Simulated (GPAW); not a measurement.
InAu3:

```
Au In
1.0
     3.16059    0.00000    0.00000
    -1.58029    2.73715    0.00000
     0.00000    0.00000    9.05757
Au In
3 1
Cartesian
  0.0000 1.8248 6.8077
  0.0000 1.8248 2.2499
  1.5803 0.9124 4.5288
  1.5803 0.9124 0.0000
```

The cell comes from a database or a generator and needn't be the stable form of this composition.

```yaml
Program: GPAW 26.7.0
Task: relaxation of cell and atoms
Functional: PBEsol
Dispersion: D3(BJ)+ATM
Potentials_or_basis: PAW data sets generated in the run's folder for this functional
Cutoff: 600 eV
Basis: pw
k_mesh: 6 × 6 × 2
Occupations: fermi-dirac, width 0.05 eV
Spin: no spin polarisation
```

At the start: pressure -9.9 GPa; volume 19.59 Å³/atom.

Problem. Where does the relaxation end?

Solution. Over 9 steps the energy falls by 54.2 meV/atom and the volume is 18.00 Å³/atom (-8.1 %); space group P-6m2 (No. 187, to 0.05 Å).

Step by step:
```csv
step,energy change (eV),largest force (eV/Å),pressure (GPa),volume (Å³)
1,0.0000,0.0120,-9.89,78.36
2,-0.0588,0.0001,-8.69,77.35
3,-0.2090,0.0933,2.14,71.06
4,-0.2157,0.0634,-0.32,72.18
5,-0.2160,0.0579,-0.04,72.05
6,-0.2162,0.0446,0.08,71.98
7,-0.2165,0.0134,0.14,71.94
8,-0.2167,0.0036,0.07,71.97
9,-0.2167,0.0086,-0.01,72.00
```

Final structure:
```
CELL_PARAMETERS angstrom
3.07772 0.00000 0.00000
-1.53886 2.66538 0.00000
0.00000 0.00000 8.77710
ATOMIC_POSITIONS crystal
Au 0.33333 0.66667 0.75257
Au 0.33333 0.66667 0.24743
Au 0.66667 0.33333 0.50000
In 0.66667 0.33333 0.00000
```

Caveat: the k mesh is coarse (spacing up to 0.38 Å⁻¹), so the values aren't converged; with this Au data set, volumes or pressures lay over 1.5 % or 2 GPa off other programs in two to four cells of ten; the real-space grid changes only in steps as the cell moves; pairwise dispersion overbinds metals, which lowers pressure and volume.

The GPAW run behind this (4 atoms in its input) needed 4.8 min of wall time on one thread of Arm Neoverse V1. The host was shared with other jobs.
